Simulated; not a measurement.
# GaP: further runs on the relaxed cell

The task, for GaP: repeat the electronic structure at other levels of theory.

Computed with an electronic-structure code (DFT PBE, scalar-relativistic, plane waves, PAW, unless a step's input says otherwise).

1 further run of the same task is left out (set aside as unsound or not needed).

**Experimental background.**

“Stacking defects in GaP nanowires: Electronic structure and optical properties”, 2018, arxiv:1810.01194 quotes, for a bulk crystal of GaP at 10 K: band gap 2.34 eV (indirect).

How close the calculation comes is told below.

### Step 1. The system as given

Symmetry: F-43m, No. 216, cubic system. The conventional cell has a = 5.505 Å, b = 5.505 Å, c = 5.505 Å, α = 90.00°, β = 90.00°, γ = 90.00°. Ga (site symmetry -43m) is surrounded by 4 P at 2.38 Å. Around P (site symmetry -43m) lie 4 Ga at 2.38 Å.

As a file:

```cif
data_structure
_symmetry_space_group_name_H-M 'F-43m'
_symmetry_Int_Tables_number 216
_cell_length_a 5.5051
_cell_length_b 5.5051
_cell_length_c 5.5051
_cell_angle_alpha 90.000
_cell_angle_beta 90.000
_cell_angle_gamma 90.000
_cell_volume 166.84
loop_
_atom_site_label
_atom_site_type_symbol
_atom_site_symmetry_multiplicity
_atom_site_Wyckoff_symbol
_atom_site_fract_x
_atom_site_fract_y
_atom_site_fract_z
_atom_site_occupancy
Ga1 Ga 4 a 0.00000 0.00000 0.00000 1
P1 P 4 d 0.25000 0.25000 0.75000 1
```

It is the result of an earlier relaxation at this level (volume 20.85 Å³/atom; gap on the mesh: 1.58 eV).

### Step 2. Level of theory: PBE with spin-orbit coupling

input.yaml reads:

```yaml
crystal:
  lattice:
    - [0.0, 2.7525368068, 2.7525368068]
    - [2.7525368068, 0.0, 2.7525368068]
    - [2.7525368068, 2.7525368068, 0.0]
  atoms:
    - { symbol: Ga, position: [0.0, 0.0, 0.0] }
    - { symbol: P, position: [0.25, 0.25, 0.25] }
basis:
  ecutwfc: 420
kpoints:
  mp_grid: { grid: [8, 8, 8] }
  band_path:
    path:
      - [[0.0, 0.0, 0.0], [-0.5, -0.5, 0.0], [-0.375, -0.375, 0.25]]
      - [[-0.375, 0.0, 0.375], [0.0, 0.0, 0.0], [0.0, 0.0, 0.5], [-0.5, -0.25, 0.25], [-0.5, -0.5, 0.0]]
    npoints: 10
hamiltonian:
  xc: pbe
scf:
  occupations: { method: gaussian, width: 0.02 }
output:
  forces: true
  stress: true
  eigenvalues: true
  populations: true
  dos: { projected: true, de: 0.02 }
  bader: false
  write_density: true
  write_potential: true
  elf: true
  volumetric_format: npy
magnetization:
  noncollinear: true
  spin_orbit: true
```

Started as:

```console
> dft run input.yaml --threads 1 --pin off --max-ram 2560MiB --backend cpu --events-out ev --progress --plain --runs-dir out
```

Output:

```text
Warning: RAYON_NUM_THREADS=1 ignored (pool sized by the plan → 1); use --threads N
Engine: dft, aarch64-unknown-linux-gnu
Pseudopotentials: kind: paw_fr
Pseudopotential: Ga, paw_fr, valence charge 13, recommended cutoff 420 eV (normal), Ga.paw#standard-fr
Pseudopotential: P, paw_fr, valence charge 5, recommended cutoff 420 eV (normal), P.paw#standard-fr
Functional definition: PBE
  parameter kappa = 0.804
  parameter beta = 0.06672455060314922
  exchange = pbe_x(kappa = kappa, mu = beta*pi^2/3)
  correlation = pbe_c(beta = beta)
non-collinear run that drives no moment, with spin-orbit: no starting moment large enough to seed its density (crystal.atoms[].spin), no starting occupations that ask for one, no magnetisation constraint and no magnetic field, so the semilocal B_xc is pinned to zero
Crystal: 2 atoms, lattice volume = 41.709 Å³
Basis set: ecut = 420 eV, 869 PW (Γ), exchange–correlation on 54×54×54 points (8 copies of the dense FFT grid, shifted against one another)
Bands: 26, of which v1, the nominal top of the filled ones, is band 18 counted from 1 (17 counted from 0)
Symmetry: 24 space group operations + 24 with time reversal
Magnetic group: BNS 216.75 (UNI 1577), of the structure as read, at distance tolerance 3.5e-5 Å
k-points: 29 of 512 (time reversal used)
Projection manifold: j_resolved (fully-relativistic pseudo-atomic orbitals)
Non-local potential: Ga, projectors of the file, l = 0: 2, l = 1: 4, l = 2: 6, l = 3: 2
Non-local potential: P, projectors of the file, l = 0: 2, l = 1: 4, l = 2: 4
PAW form: soft (Blöchl's): semilocal exchange-correlation on the pseudo side does not see the compensation charge
PAW one-centre angular grid: Ga, 590 points (default); XC on 64 Gauss nodes
PAW one-centre angular grid: P, 110 points (default); XC on 64 Gauss nodes
Initial density: superposition of atomic densities (chi_scale 0.1, normalization cell, long waves kept (reshape's long-wave potential 0.00 eV rms))
Initial wavefunctions: pseudopotential atomic-orbital guess
Functional: x = pbe(κ = 0.804, μ = 0.2195149727645171), c = pbe(β = 0.06672455060314922)
SCF iter   1: F=—  HF=-4539.788823 eV  |F-HF|=—  |Δ(HF+E_count)|=         —  Δρ=4.15e-2  dr2=6.57e-1  dr2_m=0.00e0 (ungated)  ethr=3.10e-3  |M|=0.00e0 ∫|m|=0.00e0 μB  |m|>n=0.0e0 m-floor=0.0e0 τ_xc=0.0e0  β_m=0.30  ⟨swp⟩=7.9  Hψ=4496  notcnv=0
preconditioner: auto → none  [insulator: Δε(μ)=1.701 eV  Ē_g=15.213 eV  σ=0.020 eV  W_gap=1.00  n_scr=14 (ndim 8)  ℏωp=24.4 eV  f_vac=0.000  D(μ)=0.00/eV (n_scr^D=0)  ε∞_Penn≈3.6]
SCF iter   2: F=—  HF=-4539.669770 eV  |F-HF|=—  |Δ(HF+E_count)|=   1.19e-1  Δρ=2.65e-2  dr2=2.07e-1  dr2_m=0.00e0 (ungated)  ethr=3.10e-3  |M|=0.00e0 ∫|m|=0.00e0 μB  |m|>n=0.0e0 m-floor=0.0e0 τ_xc=0.0e0  β_m=0.47  ⟨swp⟩=2.0  Hψ=1124  notcnv=0  defer=94
SCF iter   3: F=—  HF=-4539.641241 eV  |F-HF|=—  |Δ(HF+E_count)|=   2.85e-2  Δρ=6.93e-3  dr2=1.15e-2  dr2_m=0.00e0 (ungated)  ethr=1.15e-3  |M|=0.00e0 ∫|m|=0.00e0 μB  |m|>n=0.0e0 m-floor=0.0e0 τ_xc=0.0e0  β_m=0.55  ⟨swp⟩=2.2  Hψ=919  notcnv=0  defer=94
SCF iter   4: F=—  HF=-4539.641213 eV  |F-HF|=—  |Δ(HF+E_count)|=   2.78e-5  Δρ=1.18e-3  dr2=2.03e-4  dr2_m=0.00e0 (ungated)  ethr=6.36e-5  |M|=0.00e0 ∫|m|=0.00e0 μB  |m|>n=0.0e0 m-floor=0.0e0 τ_xc=0.0e0  β_m=0.52  ⟨swp⟩=3.7  Hψ=1391  notcnv=0  defer=94
SCF iter   5: F=—  HF=-4539.641204 eV  |F-HF|=—  |Δ(HF+E_count)|=   8.36e-6  Δρ=3.28e-4  dr2=2.37e-5  dr2_m=0.00e0 (ungated)  ethr=1.13e-6  |M|=0.00e0 ∫|m|=0.00e0 μB  |m|>n=0.0e0 m-floor=0.0e0 τ_xc=0.0e0  β_m=0.61  ⟨swp⟩=2.2  Hψ=1185  notcnv=0  defer=94
SCF iter   6: F=—  HF=-4539.641219 eV  |F-HF|=—  |Δ(HF+E_count)|=   1.43e-5  Δρ=8.89e-5  dr2=1.51e-6  dr2_m=0.00e0 (ungated)  ethr=1.32e-7  |M|=0.00e0 ∫|m|=0.00e0 μB  |m|>n=0.0e0 m-floor=0.0e0 τ_xc=0.0e0  β_m=0.76  ⟨swp⟩=3.0  Hψ=1298  notcnv=0  defer=94
SCF iter   7: F=-4539.641220 eV  HF=-4539.641220 eV  |F-HF|=1.03e-8  |Δ(HF+E_count)|=   1.63e-6  Δρ=7.36e-6  dr2=2.69e-8  dr2_m=0.00e0 (ungated)  ethr=5.56e-10  |M|=0.00e0 ∫|m|=0.00e0 μB  |m|>n=0.0e0 m-floor=0.0e0 τ_xc=0.0e0  ⟨swp⟩=14.9  Hψ=6167  notcnv=0
SCF 1 converged in 7 iterations: F = -4539.641220 eV  dr2 = 2.69e-8
NSCF: frozen V_eff on 62 k-points
SCF converged after 7 iterations
Magnetization: |M| = 0.0000 μB,  M = (+0.0000, +0.0000, +0.0000) μB
Absolute magnetization: 0.0000 μB (∫|m|)
  site 0: m = (+0.0000, +0.0000, +0.0000) μB, |m| = 0.0000 μB  (R = 0.98 Å)
  site 1: m = (+0.0000, +0.0000, +0.0000) μB, |m| = 0.0000 μB  (R = 0.98 Å)
Free energy (F): -4539.641220 eV
Harris-Foulkes:  -4539.641220 eV  (|F-HF|=1.03e-8)
Internal energy: -4539.641220 eV  (E = F + TS)
E sigma→0 (E₀):  -4539.641220 eV
Fermi energy:    7.518761 eV
--- Per-component energies (eV) ---
  E_band       = -63.663133
  E_kinetic    = 185.409268
  E_local      = -2220.361837  (includes V_loc(G=0)·N_el)
  E_nonlocal   = 458.949262
  E_hartree    = 1025.124133
  E_xc         = -130.319249
  E_vxc        = -118.417961  (∫ρ·V_xc dr)
  E_paw        = -2558.810450  (= ΣΔE_a)
  E_vpaw       = -419.495300  (= ΣTr[D̂ρ^β])
  E_aug_tail   = -0.000087  (compensation charges beyond the density's cutoff)
  E_ewald      = -1299.632261
  E_smearing   = -0.000000  (= −TS)
  E_closure    = -0.000000  (closes the sum)
  Σ components = -4539.641220   (vs F -4539.641220, Δ=0.00e0)
--- Forces (eV/Å), atoms counted from 1 ---
  atom   1  Ga     0.00000000     0.00000000     0.00000000
  atom   2  P     -0.00000000     0.00000000     0.00000000
  max |Σ_I F_I| component: 9.25e-17 eV/Å
--- Stress (GPa, compression-positive) ---
        0.028180       0.000000      -0.000000
       -0.000000       0.028180       0.000000
       -0.000000       0.000000       0.028180
  P = ⅓ Tr σ = 0.0282 GPa (0.282 kbar)
--- Band table (eV; the first three rows and the last of 29) ---
  k-point 0: bands = ["-8.0100", "-8.0100", "-8.0100", "-8.0100", "-7.5885", "-7.5885", "-7.5280", "-7.5280", "-7.5280", "-7.5280", "-5.5575", "-5.5575", "6.6575", "6.6575", "6.7408", "6.7408", "6.7408", "6.7408", "8.2966", "8.2966", "10.4939", "10.4939", "10.6597", "10.6597", "10.6597", "10.6597"]
  k-point 1: bands = ["-8.0123", "-8.0123", "-8.0111", "-8.0067", "-7.5898", "-7.5898", "-7.5323", "-7.5323", "-7.5272", "-7.5222", "-5.3629", "-5.3629", "5.0880", "5.0880", "6.4651", "6.4651", "6.5219", "6.5253", "8.9986", "8.9986", "10.8746", "10.8746", "10.9935", "10.9946", "11.1295", "11.1295"]
  k-point 2: bands = ["-8.0184", "-8.0184", "-8.0096", "-8.0034", "-7.5915", "-7.5915", "-7.5414", "-7.5414", "-7.5200", "-7.5130", "-4.8119", "-4.8119", "2.9027", "2.9027", "6.0465", "6.0465", "6.1082", "6.1124", "8.7661", "8.7661", "11.3893", "11.3893", "11.4818", "11.4845", "12.9094", "12.9094"]
  k-point 28: bands = ["-8.0670", "-8.0220", "-7.9851", "-7.9775", "-7.6451", "-7.5494", "-7.5436", "-7.5293", "-7.5106", "-7.5104", "-2.6482", "-2.6446", "0.2875", "0.2986", "3.2676", "3.2860", "3.4116", "3.4599", "11.4016", "11.4087", "11.4364", "11.4601", "12.6703", "12.7695", "12.8589", "12.8793"]
--- Löwdin populations: 2 sites ---
  site symbol       q [e]
     0     Ga     12.9441
     1      P      5.0062
  spilling = 0.002761 (of n_electrons = 18.000000)
```

Run time: 16 s. Hardware: 1 thread of an Arm CPU, shared host; peak memory 0.4 GiB.

Per atom:

```
atom  Löwdin electrons
 Ga1             12.94
  P2              5.01
```

bands.tsv at the labelled points (eV, zero at the valence-band top; the bands nearest the gap):

| point | band 15 | band 16 | band 17 | band 18 | band 19 | band 20 | band 21 | band 22 |
| --- | --- | --- | --- | --- | --- | --- | --- | --- |
| Γ | 0.00 | 0.00 | 0.00 | 0.00 | 1.56 | 1.56 | 3.75 | 3.75 |
| X | -2.62 | -2.62 | -2.60 | -2.60 | 1.69 | 1.69 | 1.82 | 1.82 |
| U | -3.82 | -3.80 | -2.20 | -2.19 | 2.18 | 2.19 | 4.71 | 4.72 |
| K | -3.82 | -3.80 | -2.20 | -2.19 | 2.18 | 2.19 | 4.71 | 4.72 |
| Γ | 0.00 | 0.00 | 0.00 | 0.00 | 1.56 | 1.56 | 3.75 | 3.75 |
| L | -1.14 | -1.14 | -1.07 | -1.07 | 1.56 | 1.56 | 4.66 | 4.66 |
| W | -3.47 | -3.45 | -3.33 | -3.28 | 4.66 | 4.67 | 4.70 | 4.72 |
| X | -2.62 | -2.62 | -2.60 | -2.60 | 1.69 | 1.69 | 1.82 | 1.82 |

Highest filled and lowest empty level along the path:

```
distance (1/Å)  highest filled (eV)  lowest empty (eV)
          0.00                 0.00               1.56
          0.46                -1.24               2.51
          0.91                -2.44               1.62
          1.22                -2.59               1.75
          1.38                -2.46               1.91
          1.54                -2.19               2.18
          1.91                -1.29               3.01
          2.39                -0.23               2.75
          2.85                -0.04               1.83
          3.25                -0.63               2.03
          3.65                -1.05               1.58
          3.99                -1.38               2.57
          4.31                -2.49               3.89
          4.61                -3.27               4.46
          4.84                -2.97               2.75
          5.06                -2.62               1.73
```

Counts of states by energy window (eV from the valence-band top), total and by projection:

```csv
from,to,total,Ga 4s,Ga 4p,P 3s,P 3p
-6,-5,0.63,0.21,0.07,0.07,0.27
-5,-4,0.27,0.07,0.03,0.04,0.12
-4,-3,0.95,0.06,0.30,0.03,0.55
-3,-2,1.49,0.05,0.45,0.03,0.94
-2,-1,1.43,0.02,0.37,0.01,1.00
-1,0,0.38,0.00,0.07,0.00,0.30
0,1,0.00,0.00,0.00,0.00,0.00
1,2,0.07,0.02,0.02,0.01,0.01
2,3,1.40,0.34,0.38,0.18,0.36
```

The solved bands begin to run out at 3.9 eV, so nothing above is shown.

A further 13 or so states lie below the table's range.

Axes a, b and c in the maps are those of this run's conventional cell (a, b, c = 5.505, 5.505, 5.505 Å).

Density in a lattice plane of the grid's cell (edges 5.51 and 5.51 Å, at 0.000 of the third edge), which holds Ga.

Ten even steps from '0' (0.02 e/Å³) to '9' (52.41 e/Å³):
```
420000000000000000000002
000000000000000000000000
000000000000000000000000
000000000000000000000000
000000000000000000000000
000000000000000000000000
000000000000000000000000
000000000000000000000000
000000000002420000000000
000000000015951000000000
000000000002420000000000
000000000000000000000000
000000000000000000000000
000000000000000000000000
000000000000000000000000
000000000000000000000000
000000000000000000000000
000000000000000000000000
420000000000000000000002
951000000000000000000015
```
Columns run along the first of these edges and rows up along the second, over one cell in 24 and 20 even steps from the bottom left corner. Atoms in the plane (fractional): Ga at (0.00, 0.00), Ga at (0.50, 0.50).

ELF in the same plane.

Ten even steps from ' ' (0.01) to '@' (0.55):
```
    ..--==++==--..              ..--++++==--..  
..::--==++****==--..          ..--==****++==--::
======++##@@%%##++--::..  ..::--++##%%@@##++====
====++##@@@@@@%%##++--::::::--++##%%@@@@@@##++==
====**##@@@@@@@@@@##**======**##@@@@@@@@@@##**==
::::--++##%%@@@@@@##++======++##@@@@@@%%##++--::
  ..::--++##%%@@##++==========++##@@%%##++--::..
      ..--==****++==--::..::--==++****==--..    
        ..--++++==--..      ..--==++++--..      
        ..::======--..  %%  ..--======::..      
        ..--++++==--..      ..--==++==--..      
      ..--==****++==--::..::--==++****==--..    
  ..::--++##%%@@##++==========++##@@%%##++--::..
::::--++##%%@@@@@@##++======++##@@@@@@%%##++--::
====**##@@@@@@@@@@##**======**##@@@@@@@@@@##**==
====++##@@@@@@%%##++--::::::--++##%%@@@@@@##++==
======++##@@%%##++--::..  ..::--++##%%@@##++====
..::--==++****==--..          ..--==****++==--::
    ..--==++++--..              ..--++++==--..  
%%  ..--======::..              ..::======--..  
```
Columns run along the first of these edges and rows up along the second, over one cell in 24 and 20 even steps from the bottom left corner. Atoms in the plane (fractional): Ga at (0.00, 0.00), Ga at (0.50, 0.50).

Both are smooth fields of the valence electrons: close to the nuclei they are not physical.

Maxima of ELF outside the ion cores: 0.91 on the P–Ga line, 0.9 Å from P.

[end of part 1 of 2]
